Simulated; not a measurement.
TaRu:

```
CELL_PARAMETERS angstrom
1.65412 -2.34161 0.00000
1.65412 2.34161 0.00000
0.00000 0.00000 4.16242
ATOMIC_POSITIONS crystal
Ta 0.50000 0.50000 0.50000
Ru 0.00000 0.00000 0.00000
```

The cell comes from a database or a generator and needn't be the stable form of this composition.

* Program: an electronic-structure code
* Task: relaxation of cell and atoms
* Functional: RPBE
* Potentials or basis: built-in PAW
* Cutoff: 420 eV (not typed: the program's choice for these potentials)
* k mesh: 10 × 10 × 7
* Occupations: fermi-dirac, width 0.05 eV
* Spin: no spin polarisation

At the start: volume 16.12 Å³/atom.

Problem. Where does the relaxation end?

Solution. It ends after 17 steps and the volume is 16.24 Å³/atom (+0.7 %); space group P4/mmm (No. 123, to 0.05 Å).

The path:
```
step  energy change (eV)  largest force (eV/Å)  volume (Å³)
   1              0.0000                0.0000        32.24
   2             -0.0063                0.0000        32.64
   3             -0.0079                0.0000        32.68
   4             -0.0111                0.0000        32.71
   5             -0.0257                0.0000        32.76
   6             -0.0701                0.0000        32.70
   7             -0.1548                0.0000        32.53
   8             -0.2449                0.0000        32.30
   9             -0.2847                0.0000        32.02
  10             -0.2862                0.0000        32.17
  11             -0.2862                0.0000        32.20
  12             -0.3466                0.0000        32.20
  13             -0.3710                0.0000        32.54
  14             -0.3750                0.0000        32.34
  15             -0.3760                0.0000        32.49
  16             -0.3760                0.0000        32.49
  17             -0.3763                0.0000        32.49
```

Final structure:
```yaml
crystal:
  lattice:
    - [2.16786, -2.16829, 0.00000]
    - [2.16786, 2.16829, 0.00000]
    - [0.00000, 0.00000, 3.45552]
  atoms:
    - { symbol: Ta, position: [0.50000, 0.50000, 0.50000] }
    - { symbol: Ru, position: [0.00000, 0.00000, 0.00000] }
```

Caveat: the plane-wave basis is chosen anew once the cell has moved, so the energies of steps on either side of that aren't comparable; the PAW data sets come from PBE, with cores solved anew for the run's functional, which leaves a small shift of forces and pressure.

Time and hardware: the RPBE cell relaxation behind this (2 atoms in its input) took 42 s (wall time) on 2 threads of Arm Neoverse V1, with a peak memory of 0.38 GiB. Launch command: `dft run input.yaml --threads 2 --pin off --max-ram 5632MiB --backend cpu --events-out ev --progress --plain --runs-dir out`. The host was shared, and the program was a development build.
